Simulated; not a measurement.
**Li: a line through a two-coordinate scan**

How does the energy of Li (Fm-3m, No. 225; 2 atoms in the cell) vary with equal normal strain along x and y, at amplitude of mode 6 (386 cm⁻¹) = 0.000 Å?

Method: DFT PBEsol+D3(BJ), scalar-relativistic, plane waves, PAW.

### Step 1. The system as given

It takes space group Fm-3m (No. 225, cubic). Conventional cell: a = 4.191 Å, b = 4.191 Å, c = 4.191 Å, α = 90.00°, β = 90.00°, γ = 90.00°. Li (site symmetry m-3m) has 12 Li at 2.96 Å as nearest neighbours.

Coordinates:

```cif
data_structure
_symmetry_space_group_name_H-M 'P 1'
_symmetry_Int_Tables_number 1
_cell_length_a 2.9635
_cell_length_b 2.9635
_cell_length_c 2.9635
_cell_angle_alpha 60.000
_cell_angle_beta 60.000
_cell_angle_gamma 60.000
_cell_volume 18.40
loop_
_atom_site_label
_atom_site_type_symbol
_atom_site_fract_x
_atom_site_fract_y
_atom_site_fract_z
_atom_site_occupancy
Li1 Li 0.00000 0.00000 0.00000 1
```

It is the result of an earlier relaxation at this level (volume 18.40 Å³/atom; gap on the mesh: none (metal)).

### Step 2. Plan of the line


First coordinate, amplitude of mode 6 (386 cm⁻¹), largest displacement in the unstrained cell: 7 values from −0.199 Å. Second coordinate, equal normal strain along x and y: 7 values from −4.00 %.

Nothing else is relaxed (the pattern is fixed in fractional coordinates). Energies count from the relaxed high-symmetry cell. Points are written as (first, second).

The modes come from a phonon run on the reference cell, made beforehand.

The patterns, per unit of each coordinate (Å):

```
atom      x1     y1     z1
 Li1   1.000  0.000  0.000
 Li2  -1.000  0.000  0.000
```

### Step 3. Point (0.000 Å, −4.00 %)

Input file input.yaml:

```yaml
crystal:
  lattice:
    - [0.0, -2.0116598259, -2.0954789853]
    - [0.0, 2.0116598259, -2.0954789853]
    - [4.0233196518, 0.0, 0.0]
  atoms:
    - { symbol: Li, position: [0.5, 0.5, 0.5] }
    - { symbol: Li, position: [0.0, 0.0, 0.0] }
basis:
  ecutwfc: 520.0
kpoints:
  mp_grid: { grid: [16, 16, 10] }
hamiltonian:
  xc: pbesol
  pseudopotentials: { kind: paw }
  dispersion: d3bj
scf:
  occupations: { method: gaussian, width: 0.15 }
output:
  forces: true
  stress: true
  eigenvalues: true
```

Run with:

```
> dft run input.yaml --threads 1 --pin off --max-ram 2048MiB --backend cpu --events-out ev --progress --plain --runs-dir out
```

The log of the run:

```text
Warning: RAYON_NUM_THREADS=1 ignored (pool sized by the plan → 1); use --threads N
Engine: dft, aarch64-unknown-linux-gnu
Pseudopotentials: kind: paw
Pseudopotential: Li, paw, valence charge 3, recommended cutoff 420 eV (normal), Li.paw
Functional definition: PBEsol
  exchange = pbesol_x
  correlation = pbesol_c
Crystal: 2 atoms, lattice volume = 33.920 Å³
Basis set: ecut = 520 eV, 931 PW (Γ), exchange–correlation on 48×48×60 points (8 copies of the dense FFT grid, shifted against one another)
Bands: 7, of which v1, the nominal top of the filled ones, is band 3 counted from 1 (2 counted from 0)
Symmetry: 16 space group operations
Space group: I4/mmm (ITA 139), of the structure as read, at distance tolerance 3.2e-5 Å
k-points: 438 of 2560
Non-local potential: Li, projectors of the file, l = 0: 3, l = 1: 2, l = 2: 1
PAW form: soft (Blöchl's): semilocal exchange-correlation on the pseudo side does not see the compensation charge
PAW one-centre angular grid: Li, 110 points (default); XC on 64 Gauss nodes
Initial density: superposition of atomic densities (neutral atoms: chi_scale 0, normalization atom), corrected by the library's trained network
Initial wavefunctions: pseudopotential atomic-orbital guess
Functional: x = pbesol(κ = 0.804, μ = 0.12345679012345678), c = pbesol(β = 0.046)
SCF iter   1: F=—  HF=-406.308907 eV  |F-HF|=—  |Δ(HF+E_count)|=         —  Δρ=1.59e-3  dr2=2.75e-4  ethr=1.77e-3  ⟨swp⟩=4.0  Hψ=21353  notcnv=0
preconditioner: auto → none  [metal: Δε(μ)=0.016 eV  Ē_g=7.090 eV  σ=0.150 eV  W_gap=0.06  n_scr=2 (ndim 8)  ℏωp=9.0 eV  f_vac=0.000  D(μ)=0.88/eV (n_scr^D=6)  sad-step TF]
SCF iter   2: F=—  HF=-406.307889 eV  |F-HF|=—  |Δ(HF+E_count)|=   1.02e-3  Δρ=7.19e-4  dr2=6.23e-5  ethr=4.58e-6  ⟨swp⟩=2.1  Hψ=7700  notcnv=0
SCF iter   3: F=—  HF=-406.307701 eV  |F-HF|=—  |Δ(HF+E_count)|=   1.88e-4  Δρ=4.90e-5  dr2=4.97e-7  ethr=1.04e-6  ⟨swp⟩=2.0  Hψ=4342  notcnv=0
iter 4 did not close the SCF: its close was put off for the readings that it lacked (scf_convergence_deferred on its scf_iter line)
SCF iter   4: F=-406.307697 eV  HF=-406.307697 eV  |F-HF|=6.84e-11  |Δ(HF+E_count)|=   4.05e-6  Δρ=2.39e-6  dr2=1.03e-9  ethr=8.28e-9  ⟨swp⟩=2.7  Hψ=4266  notcnv=0
iter 5 did not close the SCF: its close was put off for the readings that it lacked (scf_convergence_deferred on its scf_iter line)
SCF iter   5: F=-406.307697 eV  HF=-406.307697 eV  |F-HF|=3.52e-12  |Δ(HF+E_count)|=  3.37e-10  Δρ=1.41e-7  dr2=5.73e-12  ethr=1.71e-11  ⟨swp⟩=2.2  Hψ=4316  notcnv=0
SCF iter   6: F=-406.307697 eV  HF=-406.307697 eV  |F-HF|=0.00e0  |Δ(HF+E_count)|=  3.92e-12  Δρ=2.11e-9  dr2=9.20e-16  ethr=1.00e-12  ⟨swp⟩=1.2  Hψ=7991  notcnv=0
SCF 1 converged in 6 iterations: F = -406.307697 eV  dr2 = 9.20e-16
SCF converged after 6 iterations
Free energy (F): -406.307697 eV
Harris-Foulkes:  -406.307697 eV  (|F-HF|=0.00e0)
Internal energy: -406.297788 eV  (E = F + TS)
E sigma→0 (E₀):  -406.302742 eV
Entropy (-TS):   -0.009909 eV (-4.955 meV/atom)
Fermi energy:    1.619850 eV
--- Per-component energies (eV) ---
  E_band       = -175.592045
  E_kinetic    = 43.676520
  E_local      = -252.804037  (includes V_loc(G=0)·N_el)
  E_nonlocal   = -66.212836
  E_hartree    = 74.691427
  E_xc         = -20.385222
  E_vxc        = -26.416116  (∫ρ·V_xc dr)
  E_paw        = -39.220440  (= ΣΔE_a)
  E_vpaw       = -23.218205  (= ΣTr[D̂ρ^β])
  E_aug_tail   = -0.000225  (compensation charges beyond the density's cutoff)
  E_ewald      = -145.684187
  E_disp       = -0.358788  (pairwise vdW)
  E_smearing   = -0.009909  (= −TS)
  E_closure    = -0.000000  (closes the sum)
  Σ components = -406.307697   (vs F -406.307697, Δ=0.00e0)
--- Forces (eV/Å), atoms counted from 1 ---
  atom   1  Li    -0.00000000    -0.00000000     0.00000000
  atom   2  Li     0.00000000     0.00000000     0.00000000
  max |Σ_I F_I| component: 1.15e-30 eV/Å
--- Stress (GPa, compression-positive) ---
        1.626381       0.000000       0.000000
        0.000000       1.424590      -0.000000
        0.000000       0.000000       1.219184
  P = ⅓ Tr σ = 1.4234 GPa (14.234 kbar)
--- Band table (eV; the first three rows and the last of 438) ---
  k-point 0: bands = ["-44.0178", "-43.9659", "-2.1473", "3.5012", "7.2059", "10.8353", "11.0519"]
  k-point 1: bands = ["-44.0165", "-43.9672", "-2.0826", "3.0189", "7.8715", "10.9239", "11.1399"]
  k-point 2: bands = ["-44.0128", "-43.9708", "-1.8878", "2.0761", "9.3624", "11.1893", "11.4035"]
  k-point 437: bands = ["-43.9685", "-43.9685", "5.1957", "5.1957", "5.7821", "5.7821", "6.3825"]
```

Run time: 12 s. Hardware: 1 thread of Arm Neoverse N1, shared host; peak memory 0.41 GiB.

That is 13 meV from the zero.

### Step 4. Point (0.000 Å, −2.67 %)

input.yaml: that of step 3 with these lines changed.

```diff
@@ -2,5 +2,5 @@
   lattice:
-    - [0.0, -2.0116598259, -2.0954789853]
-    - [0.0, 2.0116598259, -2.0954789853]
-    - [4.0233196518, 0.0, 0.0]
+    - [0.0, -2.0395296964, -2.0954789853]
+    - [0.0, 2.0395296964, -2.0954789853]
+    - [4.0790593928, 0.0, 0.0]
   atoms:
```

Run with:

```
> dft run input.yaml --threads 1 --pin off --max-ram 2048MiB --backend cpu --events-out ev --progress --plain --runs-dir out
```

The log of the run:

```text
Warning: RAYON_NUM_THREADS=1 ignored (pool sized by the plan → 1); use --threads N
[... 6 set-up lines as earlier in the session ...]
Crystal: 2 atoms, lattice volume = 34.866 Å³
Basis set: ecut = 520 eV, 939 PW (Γ), exchange–correlation on 48×48×64 points (8 copies of the dense FFT grid, shifted against one another)
Bands: 7, of which v1, the nominal top of the filled ones, is band 3 counted from 1 (2 counted from 0)
[... 1 set-up line as earlier in the session ...]
Space group: I4/mmm (ITA 139), of the structure as read, at distance tolerance 3.3e-5 Å
k-points: 438 of 2560
[... 6 set-up lines as earlier in the session ...]
SCF iter   1: F=—  HF=-406.316161 eV  |F-HF|=—  |Δ(HF+E_count)|=         —  Δρ=1.56e-3  dr2=2.64e-4  ethr=1.77e-3  ⟨swp⟩=4.0  Hψ=21345  notcnv=0
preconditioner: auto → none  [metal: Δε(μ)=0.017 eV  Ē_g=6.976 eV  σ=0.150 eV  W_gap=0.06  n_scr=2 (ndim 8)  ℏωp=8.9 eV  f_vac=0.000  D(μ)=0.90/eV (n_scr^D=6)  sad-step TF]
SCF iter   2: F=—  HF=-406.315156 eV  |F-HF|=—  |Δ(HF+E_count)|=   1.00e-3  Δρ=7.01e-4  dr2=5.91e-5  ethr=4.39e-6  ⟨swp⟩=2.1  Hψ=7688  notcnv=0
SCF iter   3: F=—  HF=-406.314973 eV  |F-HF|=—  |Δ(HF+E_count)|=   1.83e-4  Δρ=4.77e-5  dr2=4.89e-7  ethr=9.85e-7  ⟨swp⟩=2.0  Hψ=4340  notcnv=0
iter 4 did not close the SCF: its close was put off for the readings that it lacked (scf_convergence_deferred on its scf_iter line)
SCF iter   4: F=-406.314975 eV  HF=-406.314975 eV  |F-HF|=8.06e-11  |Δ(HF+E_count)|=   2.04e-6  Δρ=2.29e-6  dr2=1.04e-9  ethr=8.15e-9  ⟨swp⟩=2.6  Hψ=4205  notcnv=0
iter 5 did not close the SCF: its close was put off for the readings that it lacked (scf_convergence_deferred on its scf_iter line)
SCF iter   5: F=-406.314975 eV  HF=-406.314975 eV  |F-HF|=7.39e-13  |Δ(HF+E_count)|=  1.82e-10  Δρ=1.02e-7  dr2=3.28e-12  ethr=1.73e-11  ⟨swp⟩=2.3  Hψ=4288  notcnv=0
SCF iter   6: F=-406.314975 eV  HF=-406.314975 eV  |F-HF|=1.14e-13  |Δ(HF+E_count)|=  9.66e-13  Δρ=1.82e-9  dr2=6.24e-16  ethr=1.00e-12  ⟨swp⟩=1.3  Hψ=8032  notcnv=0
SCF 1 converged in 6 iterations: F = -406.314975 eV  dr2 = 6.24e-16
SCF converged after 6 iterations
Free energy (F): -406.314975 eV
Harris-Foulkes:  -406.314975 eV  (|F-HF|=1.14e-13)
Internal energy: -406.304895 eV  (E = F + TS)
E sigma→0 (E₀):  -406.309935 eV
Entropy (-TS):   -0.010080 eV (-5.040 meV/atom)
Fermi energy:    1.516691 eV
--- Per-component energies (eV) ---
  E_band       = -176.353642
  E_kinetic    = 43.456367
  E_local      = -254.560336  (includes V_loc(G=0)·N_el)
  E_nonlocal   = -66.241917
  E_hartree    = 75.250707
  E_xc         = -20.289045
  E_vxc        = -26.287751  (∫ρ·V_xc dr)
  E_paw        = -39.214974  (= ΣΔE_a)
  E_vpaw       = -23.221190  (= ΣTr[D̂ρ^β])
  E_aug_tail   = -0.000229  (compensation charges beyond the density's cutoff)
  E_ewald      = -144.356742
  E_disp       = -0.348726  (pairwise vdW)
  E_smearing   = -0.010080  (= −TS)
  E_closure    = -0.000000  (closes the sum)
  Σ components = -406.314975   (vs F -406.314975, Δ=0.00e0)
--- Forces (eV/Å), atoms counted from 1 ---
  atom   1  Li    -0.00000000     0.00000000    -0.00000000
  atom   2  Li     0.00000000     0.00000000     0.00000000
  max |Σ_I F_I| component: 7.09e-31 eV/Å
--- Stress (GPa, compression-positive) ---
        1.019977       0.000000       0.000000
        0.000000       0.882406       0.000000
        0.000000      -0.000000       0.786497
  P = ⅓ Tr σ = 0.8963 GPa (8.963 kbar)
--- Band table (eV; the first three rows and the last of 438) ---
  k-point 0: bands = ["-44.1601", "-44.1139", "-2.2170", "3.3075", "6.9304", "10.6688", "10.8098"]
  k-point 1: bands = ["-44.1589", "-44.1150", "-2.1534", "2.8382", "7.5771", "10.7548", "10.8954"]
  k-point 2: bands = ["-44.1556", "-44.1183", "-1.9618", "1.9190", "9.0268", "11.0125", "11.1519"]
  k-point 437: bands = ["-44.1154", "-44.1154", "5.1422", "5.1422", "5.5256", "5.5256", "6.2457"]
```

Run time: 12 s. Hardware: 1 thread of Arm Neoverse N1, shared host; peak memory 0.41 GiB.

On the map this point reads 5 meV.

[end of part 1 of 2]
